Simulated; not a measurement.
# C₅H₆Se: one molecule under many settings

How do the results and run time of C₅H₆Se respond when the settings are drawn wide?

Method: the settings change from run to run; program: unnamed code, Gaussian basis.

## 1. The geometry

The geometry comes from an earlier relaxation with PBE0-D4 in a triple-zeta def2 set; it is a stationary point, not always the lowest conformer.

12 atoms, charge 0, spin multiplicity 1.

Atoms are counted from 1 here; the program's logs count them from 0.

Bond lengths: C1–C2 1.488 Å, C1–H7 1.092 Å, C1–H8 1.093 Å, C1–H9 1.093 Å, C2–C3 1.359 Å, C2–Se6 1.867 Å, C3–C4 1.424 Å, C3–H10 1.084 Å, C4–C5 1.355 Å, C4–H11 1.083 Å, C5–Se6 1.854 Å, C5–H12 1.079 Å. Angles: C2–C1–H7 109.8°, C2–C1–H8 111.9°, C2–C1–H9 111.9°, H7–C1–H8 107.9°, H7–C1–H9 107.9°, H8–C1–H9 107.4°, C1–C2–C3 127.9°, C1–C2–Se6 122.1°, C3–C2–Se6 110.0°, C2–C3–C4 115.9°, C2–C3–H10 121.5°, C4–C3–H10 122.6°, C3–C4–C5 114.9°, C3–C4–H11 122.7°, C5–C4–H11 122.5°, C4–C5–Se6 111.2°, C4–C5–H12 127.9°, Se6–C5–H12 121.0° and more.

## 2. PBE/def2-SVP

Options: charge -1, multiplicity 2, density fitting with cc-pVTZ-jkfit, D3(BJ) dispersion.

in.yaml reads:

```yaml
crystal:
  periodic: [false, false, false]
  atoms:
    - {symbol: C, position_ang: [-0.420679, -0.723351, 1.849715]}
    - {symbol: C, position_ang: [-0.207178, -0.086133, 0.522519]}
    - {symbol: C, position_ang: [0.618752, -0.495336, -0.475525]}
    - {symbol: C, position_ang: [0.624083, 0.311959, -1.648337]}
    - {symbol: C, position_ang: [-0.202288, 1.384766, -1.604915]}
    - {symbol: Se, position_ang: [-1.105942, 1.468456, 0.011379]}
    - {symbol: H, position_ang: [0.204003, -1.614586, 1.935857]}
    - {symbol: H, position_ang: [-1.460922, -1.027845, 1.993077]}
    - {symbol: H, position_ang: [-0.160405, -0.050717, 2.671404]}
    - {symbol: H, position_ang: [1.232225, -1.383877, -0.375029]}
    - {symbol: H, position_ang: [1.240620, 0.087529, -2.510389]}
    - {symbol: H, position_ang: [-0.362250, 2.129145, -2.369776]}
basis:
  gaussian: {orbitals: def2-SVP, fitting: {mean_field: cc-pVTZ-jkfit}}
total_charge: -1
magnetization: {spin_polarized: true, initial_magnetization: 1}
hamiltonian: {xc: {name: PBE}, dispersion: d3bj}
output: {forces: true}
```

The run is started by

```bash
> dft run in.yaml --threads 2 --pin off --events-out ev --progress --plain --max-ram 32768MiB --backend cpu
```

Standard output (excerpt; [...] marks lines left out):

```text
Functional definition: PBE
  name "PBE"
  cite "Perdew, Burke & Ernzerhof, Phys. Rev. Lett. 77, 3865 (1996) doi:10.1103/PhysRevLett.77.3865"
  parent pbe
[...]
782 factors; integrals over basis functions are off by at most 1.4e-1 eV
[...]
mean field -70601.82520931 eV, -2594.5692208062 hartree, gradient 2.1e-5 eV, S^2 0.753438; 3 other end points of the search recorded, 0 dependent functions left out
[...]
reference -70601.82524387 eV, -2594.5692220764 hartree; 36, 35 occupied and 96, 97 virtual orbitals, 782 factors
Total energy: -70602.15490285 eV, -2594.5813368202 hartree
Atom 0 at    -0.420679    -0.723351     1.849715 Å, force     0.229249     0.540979    -1.218158 eV/Å
Atom 1 at    -0.207178    -0.086133     0.522519 Å, force    -0.807359    -0.553343     2.352339 eV/Å
Atom 2 at     0.618752    -0.495336    -0.475525 Å, force     1.406975    -0.148961    -2.491212 eV/Å
Atom 3 at     0.624083     0.311959    -1.648337 Å, force     1.478703    -2.436107     0.666388 eV/Å
Atom 4 at    -0.202288     1.384766    -1.604915 Å, force    -1.007548     1.972202    -0.903429 eV/Å
Atom 5 at    -1.105942     1.468456     0.011379 Å, force    -1.539173     1.310077     1.070926 eV/Å
Atom 6 at     0.204003    -1.614586     1.935857 Å, force     0.368257    -0.544726     0.078245 eV/Å
Atom 7 at    -1.460922    -1.027845     1.993077 Å, force    -0.981905    -0.341580     0.411893 eV/Å
Atom 8 at    -0.160405    -0.050717     2.671404 Å, force     0.132991     0.495989     0.992265 eV/Å
Atom 9 at     1.232225    -1.383877    -0.375029 Å, force     0.419580    -0.590626     0.043856 eV/Å
Atom 10 at     1.240620     0.087529    -2.510389 Å, force     0.432808    -0.189970    -0.557545 eV/Å
Atom 11 at    -0.362250     2.129145    -2.369776 Å, force    -0.132579     0.486066    -0.445569 eV/Å
Dipole moment:    -0.225851     0.143744     0.227134 e Å
```

It took 6 s on 2 threads of AMD EPYC 7R13, shared host.

Largest force 2.927 eV/Å, ⟨S²⟩ 0.753.

## 3. SPW92/cc-pVTZ-DK

Options: unrestricted orbitals, the search for lower states set to off.

in.yaml: that of step 2 with these lines changed.

```diff
@@ -16,6 +16,6 @@
 basis:
-  gaussian: {orbitals: def2-SVP, fitting: {mean_field: cc-pVTZ-jkfit}}
-total_charge: -1
-magnetization: {spin_polarized: true, initial_magnetization: 1}
-hamiltonian: {xc: {name: PBE}, dispersion: d3bj}
+  gaussian: {orbitals: cc-pVTZ-DK}
+magnetization: {spin_polarized: true, initial_magnetization: 0}
+hamiltonian: {xc: {name: SPW92}}
+scf: {lower_state_search: off}
 output: {forces: true}
```

The run is started by

```bash
> dft run in.yaml --threads 2 --pin off --events-out ev --progress --plain --max-ram 32768MiB --backend cuda --devices 0, --max-vram 18GiB
```

Standard output (excerpt; [...] marks lines left out):

```text
Functional definition: SPW92
  name "SPW92"
  cite "Dirac, Proc. Camb. Phil. Soc. 26, 376 (1930) doi:10.1017/S0305004100016108"
  cite "Slater, Phys. Rev. 81, 385 (1951) doi:10.1103/PhysRev.81.385"
  cite "Perdew & Wang, Phys. Rev. B 45, 13244 (1992) doi:10.1103/PhysRevB.45.13244"
[...]
1561 factors; their error is unknown
[...]
mean field -71260.61429216 eV, -2618.7792730576 hartree, gradient 3.1e-6 eV, S^2 0.000000; 0 other end points of the search recorded, 0 dependent functions left out
[...]
reference -71260.61432841 eV, -2618.7792743900 hartree; 35, 35 occupied and 242, 242 virtual orbitals, 1561 factors
Total energy: -71260.61432841 eV, -2618.7792743900 hartree
Relativity: scalar
Atom 0 at    -0.420679    -0.723351     1.849715 Å, force     0.042888     0.332290    -0.559861 eV/Å
Atom 1 at    -0.207178    -0.086133     0.522519 Å, force    -0.069237    -0.094813     0.268879 eV/Å
[...]
Atom 4 at    -0.202288     1.384766    -1.604915 Å, force    -0.005281    -0.202764     0.301466 eV/Å
Atom 5 at    -1.105942     1.468456     0.011379 Å, force     0.078353    -0.069417    -0.050879 eV/Å
Atom 6 at     0.204003    -1.614586     1.935857 Å, force     0.173236    -0.233201     0.003676 eV/Å
Atom 7 at    -1.460922    -1.027845     1.993077 Å, force    -0.271187    -0.083313     0.052888 eV/Å
Atom 8 at    -0.160405    -0.050717     2.671404 Å, force     0.062310     0.167095     0.227088 eV/Å
Atom 9 at     1.232225    -1.383877    -0.375029 Å, force     0.179885    -0.275322     0.050607 eV/Å
Atom 10 at     1.240620     0.087529    -2.510389 Å, force     0.183366    -0.062215    -0.262411 eV/Å
Atom 11 at    -0.362250     2.129145    -2.369776 Å, force    -0.079481     0.252511    -0.210325 eV/Å
Dipole moment:     0.029173    -0.097303     0.083782 e Å
Checks for a lower state left out: stability, starts, cluster_reference, orbital_swaps, neighbouring_geometries, increment
```

Wall time 12 s (1 × H100 (card shared with other runs) with 2 threads of AMD EPYC 7R13, shared host); peak host memory 0.84 GiB.

Largest force 0.652 eV/Å, dipole 0.63 D, ⟨S²⟩ 0.000.

## 4. wB97M-V/cc-pVDZ

Options: coordinates scaled by 0.96.

in.yaml reads:

```yaml
crystal:
  periodic: [false, false, false]
  atoms:
    - {symbol: C, position_ang: [-0.403851, -0.694417, 1.775726]}
    - {symbol: C, position_ang: [-0.198891, -0.082688, 0.501619]}
    - {symbol: C, position_ang: [0.594002, -0.475522, -0.456504]}
    - {symbol: C, position_ang: [0.599120, 0.299480, -1.582403]}
    - {symbol: C, position_ang: [-0.194197, 1.329375, -1.540718]}
    - {symbol: Se, position_ang: [-1.061704, 1.409718, 0.010924]}
    - {symbol: H, position_ang: [0.195843, -1.550002, 1.858423]}
    - {symbol: H, position_ang: [-1.402485, -0.986732, 1.913354]}
    - {symbol: H, position_ang: [-0.153988, -0.048689, 2.564548]}
    - {symbol: H, position_ang: [1.182936, -1.328521, -0.360028]}
    - {symbol: H, position_ang: [1.190995, 0.084028, -2.409974]}
    - {symbol: H, position_ang: [-0.347760, 2.043980, -2.274985]}
basis:
  gaussian: {orbitals: cc-pVDZ}
hamiltonian: {xc: {name: wB97M-V}}
output: {forces: true}
```

The run is started by

```bash
> dft run in.yaml --threads 2 --pin off --events-out ev --progress --plain --max-ram 32768MiB --backend cpu
```

Standard output (excerpt; [...] marks lines left out):

```text
Functional definition: wB97M-V
  name "wB97M-V"
  cite "Mardirossian & Head-Gordon, J. Chem. Phys. 144, 214110 (2016) doi:10.1063/1.4952647"
  cite "Becke, J. Chem. Phys. 107, 8554 (1997) doi:10.1063/1.475007"
  cite "Vydrov & Van Voorhis, J. Chem. Phys. 133, 244103 (2010) doi:10.1063/1.3521275"
  # Of w^i u^j: cxij and so on, Table III.
[...]
  gx(w, u) = 1 - cx + cx01*u + cx10*w
  gss(w, u) = css00 + css04*u^4 + css10*w + css20*w^2 + css43*w^4*u^3
  gos(w, u) = cos00 + cos10*w + (cos20 + cos21*u)*w^2 + (cos60 + cos61*u)*w^6
[...]
      + integral(e_c_pw_mod_opposite_spin*gos(b97_w_opposite, b97_u_opposite)) + vv10(b, c)
1243 factors; integrals over basis functions are off by at most 9.4e-4 eV
381 factors; integrals over basis functions are off by at most 4.4e-6 eV
[...]
Atom 2 at     0.594002    -0.475522    -0.456504 Å, force     1.425456    -1.579866    -0.464256 eV/Å
Atom 3 at     0.599120     0.299480    -1.582403 Å, force     1.483304    -0.974862    -1.447057 eV/Å
Atom 4 at    -0.194197     1.329375    -1.540718 Å, force    -1.190897     1.849270    -0.374404 eV/Å
Atom 5 at    -1.061704     1.409718     0.010924 Å, force    -2.331938     2.104304     1.451595 eV/Å
Atom 6 at     0.195843    -1.550002     1.858423 Å, force     1.115453    -1.661448     0.254534 eV/Å
Atom 7 at    -1.402485    -0.986732     1.913354 Å, force    -1.890121    -0.585196     0.333086 eV/Å
Atom 8 at    -0.153988    -0.048689     2.564548 Å, force     0.457880     1.178748     1.558188 eV/Å
Atom 9 at     1.182936    -1.328521    -0.360028 Å, force     1.193504    -1.732229     0.200480 eV/Å
Atom 10 at     1.190995     0.084028    -2.409974 Å, force     1.206105    -0.437862    -1.687483 eV/Å
Atom 11 at    -0.347760     2.043980    -2.274985 Å, force    -0.283600     1.476374    -1.580836 eV/Å
Dipole moment:     0.035039    -0.091544     0.064225 e Å
```

It took 12 s on 2 threads of AMD EPYC 7R13, shared host.

Largest force 3.460 eV/Å, dipole 0.56 D.

## 5. rPW86-PBE/aug-pcseg-2

Set apart from the defaults: unrestricted orbitals, D3(BJ) dispersion.

in.yaml reads:

```yaml
crystal:
  periodic: [false, false, false]
  atoms:
    - {symbol: C, position_ang: [-0.420679, -0.723351, 1.849715]}
    - {symbol: C, position_ang: [-0.207178, -0.086133, 0.522519]}
    - {symbol: C, position_ang: [0.618752, -0.495336, -0.475525]}
    - {symbol: C, position_ang: [0.624083, 0.311959, -1.648337]}
    - {symbol: C, position_ang: [-0.202288, 1.384766, -1.604915]}
    - {symbol: Se, position_ang: [-1.105942, 1.468456, 0.011379]}
    - {symbol: H, position_ang: [0.204003, -1.614586, 1.935857]}
    - {symbol: H, position_ang: [-1.460922, -1.027845, 1.993077]}
    - {symbol: H, position_ang: [-0.160405, -0.050717, 2.671404]}
    - {symbol: H, position_ang: [1.232225, -1.383877, -0.375029]}
    - {symbol: H, position_ang: [1.240620, 0.087529, -2.510389]}
    - {symbol: H, position_ang: [-0.362250, 2.129145, -2.369776]}
basis:
  gaussian: {orbitals: aug-pcseg-2}
magnetization: {spin_polarized: true, initial_magnetization: 0}
hamiltonian: {xc: {name: rPW86-PBE}, dispersion: d3bj}
output: {forces: true}
```

The run is started by

```bash
> dft run in.yaml --threads 2 --pin off --events-out ev --progress --plain --max-ram 32768MiB --backend cuda --devices 0, --max-vram 18GiB
```

Standard output (excerpt; [...] marks lines left out):

```text
Functional definition: rPW86-PBE
  name "rPW86-PBE"
  cite "Murray, Lee & Langreth, J. Chem. Theory Comput. 5, 2754 (2009) doi:10.1021/ct900365q"
  cite "Perdew, Burke & Ernzerhof, Phys. Rev. Lett. 77, 3865 (1996) doi:10.1103/PhysRevLett.77.3865"
  parent pbe
[...]
1813 factors; their error is unknown
[...]
mean field -70670.23175827 eV, -2597.0831151128 hartree, gradient 4.8e-5 eV, S^2 0.000000; 0 other end points of the search recorded, 0 dependent functions left out
[...]
reference -70670.23193069 eV, -2597.0831214492 hartree; 35, 35 occupied and 392, 392 virtual orbitals, 1813 factors
Total energy: -70670.56603965 eV, -2597.0953997270 hartree
Atom 0 at    -0.420679    -0.723351     1.849715 Å, force    -0.032499    -0.070826     0.165361 eV/Å
Atom 1 at    -0.207178    -0.086133     0.522519 Å, force     0.008928    -0.273258     0.375855 eV/Å
Atom 2 at     0.618752    -0.495336    -0.475525 Å, force     0.362068    -0.320572    -0.234261 eV/Å
Atom 3 at     0.624083     0.311959    -1.648337 Å, force     0.374861    -0.326782    -0.250199 eV/Å
Atom 4 at    -0.202288     1.384766    -1.604915 Å, force    -0.037235     0.427491    -0.544823 eV/Å
Atom 5 at    -1.105942     1.468456     0.011379 Å, force    -0.744063     0.690481     0.435562 eV/Å
Atom 6 at     0.204003    -1.614586     1.935857 Å, force     0.049554    -0.084936     0.027210 eV/Å
Atom 7 at    -1.460922    -1.027845     1.993077 Å, force    -0.093888    -0.039924     0.046248 eV/Å
Atom 8 at    -0.160405    -0.050717     2.671404 Å, force     0.014789     0.041539     0.103172 eV/Å
Atom 9 at     1.232225    -1.383877    -0.375029 Å, force     0.058416    -0.081989     0.005665 eV/Å
Atom 10 at     1.240620     0.087529    -2.510389 Å, force     0.058048    -0.023419    -0.077353 eV/Å
Atom 11 at    -0.362250     2.129145    -2.369776 Å, force    -0.018978     0.062194    -0.052436 eV/Å
Dipole moment:     0.031497    -0.095951     0.077391 e Å
```

Run time: 14 s. Hardware: 1 × H100 (card shared with other runs) with 2 threads of AMD EPYC 7R13, shared host; peak host memory 1.1 GiB.

Largest force 1.105 eV/Å, dipole 0.61 D, ⟨S²⟩ 0.000.

[end of part 1 of 2]
